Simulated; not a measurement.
# TiO: how settings move the results

The task, for TiO: test the length of the Broyden history, then see how the mixing preconditioner moves the results.

Program: an electronic-structure code. Level of theory: DFT r2SCAN, scalar-relativistic, plane waves, PAW. These are calculated values, not measurements.

3 further runs of the same task are left out: 1 for a known fault of the program, 1 that didn't finish, 1 set aside as unsound or not needed. Runs told in other sessions of the task aren't counted.

## Step 1: The starting structure

Symmetry: P-62m, No. 189, hexagonal system. The conventional cell has a = 4.989 Å, b = 4.989 Å, c = 2.873 Å, α = 90.00°, β = 90.00°, γ = 120.00°. Ti (site symmetry -6) is surrounded by 6 O at 2.10 Å. Ti (site symmetry -62m) has 3 O at 1.97 Å in its first shell of neighbours. Around O (site symmetry m2m) lie 5 Ti at 1.97 to 2.10 Å.

As a file:

```cif
data_structure
_symmetry_space_group_name_H-M 'P-62m'
_symmetry_Int_Tables_number 189
_cell_length_a 4.9891
_cell_length_b 4.9891
_cell_length_c 2.8733
_cell_angle_alpha 90.000
_cell_angle_beta 90.000
_cell_angle_gamma 120.000
_cell_volume 61.94
loop_
_atom_site_label
_atom_site_type_symbol
_atom_site_symmetry_multiplicity
_atom_site_Wyckoff_symbol
_atom_site_fract_x
_atom_site_fract_y
_atom_site_fract_z
_atom_site_occupancy
Ti1 Ti 2 d 0.66667 0.33333 0.50000 1
Ti2 Ti 1 a 0.00000 0.00000 0.00000 1
O1 O 3 f 0.60556 0.60556 0.00000 1
```

The structure comes from the Materials Project (structure only); it is used as listed.

## Step 2: The base input

File input.yaml:

```yaml
crystal:
  lattice:
    - [4.989087772, 0.0, 0.0]
    - [-2.494543886, 4.3206767523, 0.0]
    - [0.0, 0.0, 2.87331344]
  atoms:
    - { symbol: Ti, position: [0.66666667, 0.33333333, 0.5] }
    - { symbol: Ti, position: [0.33333333, 0.66666667, 0.5] }
    - { symbol: Ti, position: [0.0, 0.0, 0.0] }
    - { symbol: O, position: [0.60555924, 0.60555924, 0.0] }
    - { symbol: O, position: [0.39444076, 0.0, 0.0] }
    - { symbol: O, position: [0.0, 0.39444076, 0.0] }
basis:
  ecutwfc: 500
kpoints:
  mp_grid: { grid: [12, 12, 12] }
hamiltonian:
  xc: r2scan
scf:
  occupations: { method: gaussian, width: 0.1 }
output:
  forces: true
  stress: true
  eigenvalues: true
  populations: true
  write_density: true
  write_potential: true
  elf: true
  volumetric_format: npy
```


## Step 3: Length of the Broyden history set to 2

File input.yaml:

```yaml
crystal:
  lattice:
    - [4.989087772, 0.0, 0.0]
    - [-2.494543886, 4.3206767523, 0.0]
    - [0.0, 0.0, 2.87331344]
  atoms:
    - { symbol: Ti, position: [0.6666666667, 0.3333333333, 0.5] }
    - { symbol: Ti, position: [0.3333333333, 0.6666666667, 0.5] }
    - { symbol: Ti, position: [0.0, 0.0, 0.0] }
    - { symbol: O, position: [0.60555924, 0.60555924, 0.0] }
    - { symbol: O, position: [0.39444076, 0.0, 0.0] }
    - { symbol: O, position: [0.0, 0.39444076, 0.0] }
basis:
  ecutwfc: 500
kpoints:
  mp_grid: { grid: [12, 12, 12] }
hamiltonian:
  xc: r2scan
scf:
  occupations: { method: gaussian, width: 0.1 }
  mixing: { ndim: 2, algorithm: broyden }
  max_iter: 120
  lower_state_search: "off"
  initial_density: { chi_scale: 0, normalization: atom }
output:
  forces: true
  stress: true
  eigenvalues: true
```

Run with:

```console
> dft run input.yaml --threads 1 --pin off --max-ram 2560MiB --backend cpu --events-out ev --progress --plain --runs-dir out
```

Output, shortened:

```text
Warning: RAYON_NUM_THREADS=1 ignored (pool sized by the plan → 1); use --threads N
[...]
Pseudopotentials: kind: paw
Pseudopotential: Ti, paw, valence charge 12, recommended cutoff 500 eV (meta_gga), Ti.paw
Pseudopotential: O, paw, valence charge 6, recommended cutoff 500 eV (meta_gga), O.paw
Functional definition: r2SCAN
[...]
Crystal: 6 atoms, lattice volume = 61.938 Å³
Basis set: ecut = 500 eV, 1565 PW (Γ), exchange–correlation on 160×160×96 points (64 copies of the dense FFT grid, shifted against one another)
Bands: 33, of which v1, the nominal top of the filled ones, is band 27 counted from 1 (26 counted from 0)
Symmetry: 12 space group operations
Space group: P-62m (ITA 189), of the structure as read, at distance tolerance 4.0e-5 Å
k-points: 133 of 1728 (time reversal used)
[...]
SCF iter   1: F=-9216.542437 eV  HF=-9231.724830 eV  |F-HF|=1.52e1  |Δ(HF+E_count)|=         —  Δρ=1.69e-1  dr2=1.85e1  dr2_τ=1.59e0  ethr=3.10e-3  ⟨swp⟩=4.3  Hψ=17610  notcnv=0
[...]
SCF iter  14: F=-9227.935007 eV  HF=-9227.935007 eV  |F-HF|=2.31e-8  |Δ(HF+E_count)|=   1.72e-7  Δρ=1.06e-5  dr2=3.90e-8  dr2_τ=5.45e-9  ethr=1.85e-10  ⟨swp⟩=10.9  Hψ=18793  notcnv=0
[...]
SCF converged after 14 iterations
Stability not checked: this state was not tested for a lower state beside it, because the mixer in use, unlike msr1, does not test its closes by its own steps (another_mixer; see scf.mixing.algorithm and scf.lower_state_search)
Free energy (F): -9227.935007 eV
[...]
E sigma→0 (E₀):  -9227.933429 eV
Entropy (-TS):   -0.003156 eV (-0.526 meV/atom)
Fermi energy:    16.073863 eV
[...]
--- Forces (eV/Å), atoms counted from 1 ---
  atom   1  Ti    -0.00000000     0.00000000     0.00000000
  atom   2  Ti     0.00000000    -0.00000000     0.00000000
  atom   3  Ti    -0.00000000    -0.00000000     0.00000000
  atom   4  O      0.01715951     0.02972115     0.00000000
  atom   5  O     -0.03431903     0.00000000     0.00000000
  atom   6  O      0.01715951    -0.02972115     0.00000000
[...]
--- Stress (GPa, compression-positive) ---
       -1.451726      -0.000000       0.000000
       -0.000000      -1.451726       0.000000
        0.000000       0.000000      -1.631036
  P = ⅓ Tr σ = -1.5115 GPa (-15.115 kbar)
--- Band table (eV; the first three rows and the last of 133) ---
[...]
```

It took 36 s on 1 thread of Intel Xeon 6975P-C (Granite Rapids), shared host; peak memory 0.66 GiB.

Result: -1537.9889 eV/atom at zero smearing, pressure -1.51 GPa, largest force 0.034 eV/Å and no gap on the mesh.

## Step 4: Length of the Broyden history: 5

Changes to input.yaml since step 3:

```diff
@@ -20,3 +20,3 @@
   occupations: { method: gaussian, width: 0.1 }
-  mixing: { ndim: 2, algorithm: broyden }
+  mixing: { ndim: 5, algorithm: broyden }
   max_iter: 120
```

Run with:

```console
> dft run input.yaml --threads 1 --pin off --max-ram 2560MiB --backend cpu --events-out ev --progress --plain --runs-dir out
```

Output, shortened:

```text
Warning: RAYON_NUM_THREADS=1 ignored (pool sized by the plan → 1); use --threads N
[...]
[... 4 set-up lines as earlier in the session ...]
[...]
Crystal: 6 atoms, lattice volume = 61.938 Å³
Basis set: ecut = 500 eV, 1565 PW (Γ), exchange–correlation on 160×160×96 points (64 copies of the dense FFT grid, shifted against one another)
Bands: 33, of which v1, the nominal top of the filled ones, is band 27 counted from 1 (26 counted from 0)
[... 2 set-up lines as earlier in the session ...]
k-points: 133 of 1728 (time reversal used)
[...]
SCF converged after 12 iterations
Stability not checked: this state was not tested for a lower state beside it, because the mixer in use, unlike msr1, does not test its closes by its own steps (another_mixer; see scf.mixing.algorithm and scf.lower_state_search)
Free energy (F): -9227.935007 eV
[...]
E sigma→0 (E₀):  -9227.933429 eV
Entropy (-TS):   -0.003156 eV (-0.526 meV/atom)
Fermi energy:    16.073836 eV
[...]
--- Forces (eV/Å), atoms counted from 1 ---
  atom   1  Ti    -0.00000000     0.00000000     0.00000000
  atom   2  Ti    -0.00000000    -0.00000000     0.00000000
  atom   3  Ti    -0.00000000    -0.00000000     0.00000000
  atom   4  O      0.01715245     0.02970891     0.00000000
  atom   5  O     -0.03430489     0.00000000     0.00000000
  atom   6  O      0.01715245    -0.02970891     0.00000000
[...]
--- Stress (GPa, compression-positive) ---
       -1.451919      -0.000000       0.000000
       -0.000000      -1.451919       0.000000
        0.000000       0.000000      -1.632536
  P = ⅓ Tr σ = -1.5121 GPa (-15.121 kbar)
--- Band table (eV; the first three rows and the last of 133) ---
[...]
```

It took 35 s on 1 thread of Intel Xeon 6975P-C (Granite Rapids), shared host; peak memory 0.66 GiB.

This run gives -1537.9889 eV/atom at zero smearing, pressure -1.51 GPa, largest force 0.034 eV/Å and no gap on the mesh.

## Step 5: Length of the Broyden history: 8

Changes to input.yaml since step 4:

```diff
@@ -20,3 +20,3 @@
   occupations: { method: gaussian, width: 0.1 }
-  mixing: { ndim: 5, algorithm: broyden }
+  mixing: { ndim: 8, algorithm: broyden }
   max_iter: 120
```

Run with:

```console
> dft run input.yaml --threads 1 --pin off --max-ram 2560MiB --backend cpu --events-out ev --progress --plain --runs-dir out
```

Output, shortened:

```text
Warning: RAYON_NUM_THREADS=1 ignored (pool sized by the plan → 1); use --threads N
[...]
[... 4 set-up lines as earlier in the session ...]
[...]
Crystal: 6 atoms, lattice volume = 61.938 Å³
Basis set: ecut = 500 eV, 1565 PW (Γ), exchange–correlation on 160×160×96 points (64 copies of the dense FFT grid, shifted against one another)
Bands: 33, of which v1, the nominal top of the filled ones, is band 27 counted from 1 (26 counted from 0)
[... 2 set-up lines as earlier in the session ...]
k-points: 133 of 1728 (time reversal used)
[...]
SCF converged after 11 iterations
Stability not checked: this state was not tested for a lower state beside it, because the mixer in use, unlike msr1, does not test its closes by its own steps (another_mixer; see scf.mixing.algorithm and scf.lower_state_search)
Free energy (F): -9227.935007 eV
[...]
E sigma→0 (E₀):  -9227.933429 eV
Entropy (-TS):   -0.003156 eV (-0.526 meV/atom)
Fermi energy:    16.073829 eV
[...]
--- Forces (eV/Å), atoms counted from 1 ---
  atom   1  Ti     0.00000000     0.00000000     0.00000000
  atom   2  Ti    -0.00000000    -0.00000000     0.00000000
  atom   3  Ti    -0.00000000    -0.00000000     0.00000000
  atom   4  O      0.01716328     0.02972768     0.00000000
  atom   5  O     -0.03432656     0.00000000     0.00000000
  atom   6  O      0.01716328    -0.02972768     0.00000000
[...]
--- Stress (GPa, compression-positive) ---
       -1.451445      -0.000000       0.000000
       -0.000000      -1.451445       0.000000
        0.000000       0.000000      -1.632697
  P = ⅓ Tr σ = -1.5119 GPa (-15.119 kbar)
--- Band table (eV; the first three rows and the last of 133) ---
[...]
```

Run time: 32 s. Hardware: 1 thread of Intel Xeon 6975P-C (Granite Rapids), shared host; peak memory 0.66 GiB.

Result: -1537.9889 eV/atom at zero smearing, pressure -1.51 GPa, largest force 0.034 eV/Å and no gap on the mesh.

## Step 6: Length of the Broyden history set to 16

Changes to input.yaml since step 5:

```diff
@@ -20,3 +20,3 @@
   occupations: { method: gaussian, width: 0.1 }
-  mixing: { ndim: 8, algorithm: broyden }
+  mixing: { ndim: 16, algorithm: broyden }
   max_iter: 120
```

Run with:

```console
> dft run input.yaml --threads 1 --pin off --max-ram 2560MiB --backend cpu --events-out ev --progress --plain --runs-dir out
```

Output, shortened:

```text
Warning: RAYON_NUM_THREADS=1 ignored (pool sized by the plan → 1); use --threads N
[...]
[... 4 set-up lines as earlier in the session ...]
[...]
Crystal: 6 atoms, lattice volume = 61.938 Å³
Basis set: ecut = 500 eV, 1565 PW (Γ), exchange–correlation on 160×160×96 points (64 copies of the dense FFT grid, shifted against one another)
Bands: 33, of which v1, the nominal top of the filled ones, is band 27 counted from 1 (26 counted from 0)
[... 2 set-up lines as earlier in the session ...]
k-points: 133 of 1728 (time reversal used)
[...]
SCF converged after 11 iterations
Stability not checked: this state was not tested for a lower state beside it, because the mixer in use, unlike msr1, does not test its closes by its own steps (another_mixer; see scf.mixing.algorithm and scf.lower_state_search)
Free energy (F): -9227.935007 eV
[...]
E sigma→0 (E₀):  -9227.933429 eV
Entropy (-TS):   -0.003156 eV (-0.526 meV/atom)
Fermi energy:    16.073841 eV
[...]
--- Forces (eV/Å), atoms counted from 1 ---
  atom   1  Ti     0.00000000     0.00000000     0.00000000
  atom   2  Ti    -0.00000000     0.00000000     0.00000000
  atom   3  Ti    -0.00000000     0.00000000     0.00000000
  atom   4  O      0.01715703     0.02971684     0.00000000
  atom   5  O     -0.03431405     0.00000000     0.00000000
  atom   6  O      0.01715703    -0.02971684     0.00000000
[...]
--- Stress (GPa, compression-positive) ---
       -1.451417      -0.000000       0.000000
       -0.000000      -1.451417       0.000000
        0.000000       0.000000      -1.632803
  P = ⅓ Tr σ = -1.5119 GPa (-15.119 kbar)
--- Band table (eV; the first three rows and the last of 133) ---
[...]
```

Run time: 31 s. Hardware: 1 thread of Intel Xeon 6975P-C (Granite Rapids), shared host; peak memory 0.66 GiB.

Result: -1537.9889 eV/atom at zero smearing, pressure -1.51 GPa, largest force 0.034 eV/Å and no gap on the mesh.

(Continued in part 2 of 2.)
